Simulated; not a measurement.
**CHClGa (quartet): one geometry, many settings**

What do other methods and options give for CHClGa (quartet) at this geometry, and how long do they take?

Method: the settings change from run to run; program: unnamed code, Gaussian basis.

23 further runs of the same task are left out: 13 that didn't finish, 10 set aside as unsound or not needed.

### 1 The system

The geometry is a PBE0/def2-TZVP stationary point (not a proven minimum). No spin-orbit coupling is included. The filled d shell of Ga may be among the frozen orbitals whatever the setting's name suggests; the logs give the count.

4 atoms, charge 0, spin multiplicity 4.

Atoms are counted from 1 here; the program's logs count them from 0.

Bond lengths: C1–Ga2 1.937 Å, C1–H4 1.088 Å, Ga2–Cl3 2.176 Å. Angles: Ga2–C1–H4 151.5°, C1–Ga2–Cl3 118.1°.

### 2 BCCD(T) on ROHF/cc-pVDZ

in.yaml

```yaml
crystal:
  periodic: [false, false, false]
  atoms:
    - {symbol: C, position_ang: [0.000000, -0.932795, 1.886850]}
    - {symbol: Ga, position_ang: [0.000000, 0.371055, 0.454194]}
    - {symbol: Cl, position_ang: [0.000000, -0.357987, -1.596247]}
    - {symbol: H, position_ang: [0.000000, -1.960282, 2.243752]}
basis:
  gaussian: {orbitals: cc-pVDZ}
magnetization: {spin_polarized: false, initial_magnetization: 3}
correlation: {method: bccd_t, electrons: outside_noble_gas}
accuracy: high
scf: {omitted_lower_state_checks: [cluster_reference]}
```

Started as:

```sh
dft run in.yaml --threads 1 --pin off --events-out ev --progress --plain --max-ram 2393MiB
```

Output, cut to the lines that bear on the results:

```text
Functional definition: HF
  name "HF"
  cite "Fock, Z. Phys. 61, 126 (1930) doi:10.1007/BF01340294"
  parent pbe
[...]
1363 factors; integrals over basis functions are off by at most 4.4e-9 eV
[...]
mean field -65881.98923694 eV, -2421.1184480412 hartree, gradient 1.2e-8 eV, S^2 3.750000; 0 other end points of the search recorded, 0 dependent functions left out
20 core orbitals not correlated: weight in the atoms' cores, before any rotation towards them, 0.987 or more for the frozen orbitals, at most 0.014 for the correlated occupied ones
reference -65881.98923694 eV, -2421.1184480412 hartree; 9, 6 occupied and 35, 38 virtual orbitals, 1363 factors
second order -7.03978938 eV of doubles, -0.12252228 eV of singles
cycle   1  -7.85820695 eV  change   -6.9e-1 eV  update   6.7e-2
[...]
cycle  24  -8.08053004 eV  change   6.5e-10 eV  update  9.8e-10
perturbative correction -0.19969930 eV, -0.0073388140 hartree
Total energy: -65890.26946628 eV, -2421.4227408571 hartree
Checks for a lower state left out: cluster_reference
```

It took 6.5 s on 1 thread of Arm Neoverse V2, shared host; peak memory 0.31 GiB.

From the report: correlation -8.2802 eV; largest double amplitude 0.03.

### 3 NEVPT4(SD)(9,8)/STO-3G

in.yaml: that of step 2 with these lines changed.

```diff
@@ -8,6 +8,4 @@
 basis:
-  gaussian: {orbitals: cc-pVDZ}
+  gaussian: {orbitals: STO-3G}
 magnetization: {spin_polarized: false, initial_magnetization: 3}
-correlation: {method: bccd_t, electrons: outside_noble_gas}
-accuracy: high
-scf: {omitted_lower_state_checks: [cluster_reference]}
+correlation: {method: fic_nevpt4_sd, electrons: valence, active_space: {window: {electrons: 9, orbitals: 8}, states: [{multiplicity: 4, weights: [1, 1]}]}}
```

The command is unchanged.

Output, cut to the lines that bear on the results:

```text
Functional definition: HF
  name "HF"
  cite "Fock, Z. Phys. 61, 126 (1930) doi:10.1007/BF01340294"
  parent pbe
[...]
495 factors; integrals over basis functions are off by at most 3.5e-8 eV
[...]
mean field -65129.86415097 eV, -2393.4783609406 hartree, gradient 1.6e-6 eV, S^2 3.750000; 15 other end points of the search recorded, 0 dependent functions left out
reference -65129.86415097 eV, -2393.4783609406 hartree; 29, 26 occupied and 4, 7 virtual orbitals, 495 factors
state -65130.85816096 eV, -2393.5148901340 hartree
state -65130.76027008 eV, -2393.5112927104 hartree
state -65130.85816096 eV, -2393.5148901340 hartree; corrected -65132.17446825 eV, -2393.5632635348 hartree
state -65130.76027008 eV, -2393.5112927104 hartree; corrected -65131.98555674 eV, -2393.5563211646 hartree
state -65130.54007655 eV, -2393.5032007477 hartree
state -65130.22736743 eV, -2393.4917088992 hartree
state -65130.54007655 eV, -2393.5032007477 hartree; corrected -65132.16819468 eV, -2393.5630329852 hartree
state -65130.22736743 eV, -2393.4917088992 hartree; corrected -65131.95496787 eV, -2393.5551970444 hartree
state -65130.85816096 eV, -2393.5148901340 hartree; corrected -65132.17446825 eV, -2393.5632635348 hartree
state -65130.76027008 eV, -2393.5112927104 hartree; corrected -65131.98555674 eV, -2393.5563211646 hartree
[...]
Total energy: -65132.08001250 eV, -2393.5597923497 hartree
```

Run time: 34 s. Hardware: 1 thread of Arm Neoverse V2, shared host.

From the report: 792 determinants; active occupations (of the averaged states) 2.00, 1.97, 1.48, 1.30, 1.00, 0.99, 0.22, 0.04.

### 4 CASSCF(3,10)/6-31G

in.yaml

```yaml
crystal:
  periodic: [false, false, false]
  atoms:
    - {symbol: C, position_ang: [0.000000, -0.932795, 1.886850]}
    - {symbol: Ga, position_ang: [0.000000, 0.371055, 0.454194]}
    - {symbol: Cl, position_ang: [0.000000, -0.357987, -1.596247]}
    - {symbol: H, position_ang: [0.000000, -1.960282, 2.243752]}
basis:
  gaussian: {orbitals: 6-31G}
magnetization: {spin_polarized: false, initial_magnetization: 3}
correlation: {active_space: {window: {electrons: 3, orbitals: 10}, states: [{multiplicity: 4, weights: [1, 1]}], root: 0}}
```

The command is unchanged.

Output:

```text
Functional definition: HF
  name "HF"
  cite "Fock, Z. Phys. 61, 126 (1930) doi:10.1007/BF01340294"
  parent pbe
  exchange = exact_x
  correlation = 0
979 factors; integrals over basis functions are off by at most 1.3e-7 eV
mean field evaluation 1: about -65871.2547 eV, gradient 1.4e1 eV
mean field evaluation 2: about -65871.2946 eV, gradient 1.4e1 eV
mean field evaluation 4: about -65872.6099 eV, gradient 2.0e0 eV
mean field evaluation 8: about -65872.6520 eV, gradient 2.1e-1 eV
mean field -65872.65275940 eV, -2420.7753388204 hartree, gradient 6.4e-6 eV, S^2 3.750000; 0 other end points of the search recorded, 0 dependent functions left out
reference -65872.65275940 eV, -2420.7753388204 hartree; 29, 26 occupied and 24, 27 virtual orbitals, 979 factors
state -65872.79240195 eV, -2420.7804705891 hartree
state -65868.82201787 eV, -2420.6345616656 hartree
Total energy: -65872.79240195 eV, -2420.7804705891 hartree
```

Run time: 20 s. Hardware: 1 thread of Arm Neoverse V2, shared host.

From the report: 120 determinants; active occupations (of the averaged states) 1.00, 1.00, 0.50, 0.50, 0.00, 0.00, 0.00, 0.00, 0.00, 0.00.

### 5 The runs in one table

Where basis and cores are those of an earlier UCCSDT(Q)/cc-pVDZ run (-65890.3243 eV), and the state is the same kind, the miss against it is given.

```
                                          level         correlated  functions  energy (eV)  from UCCSDT(Q) (meV)   time
                        BCCD(T) on ROHF/cc-pVDZ  outside noble gas         64  -65890.2695                  54.9  6.5 s
NEVPT4(SD)(9,8)/STO-3G (mean of several states)            valence         33  -65132.0800                         34 s
 CASSCF(3,10)/6-31G (lowest root of an average)                            53  -65872.7924                         20 s
```

### 6 Summary of results

| quantity | value |
| --- | --- |
| runs | 3 |
| quickest | BCCD(T) on ROHF/cc-pVDZ, 6.5 s |
| slowest | NEVPT4(SD)(9,8)/STO-3G (mean of several states), 34 s |

**Reading.** Total energies in different bases, with other cores or another treatment of relativity can't be set against each other. NEVPT4(SD)(9,8)/STO-3G (mean of several states) took 5 times as long as BCCD(T) on ROHF/cc-pVDZ; the jobs differ in more than the method.
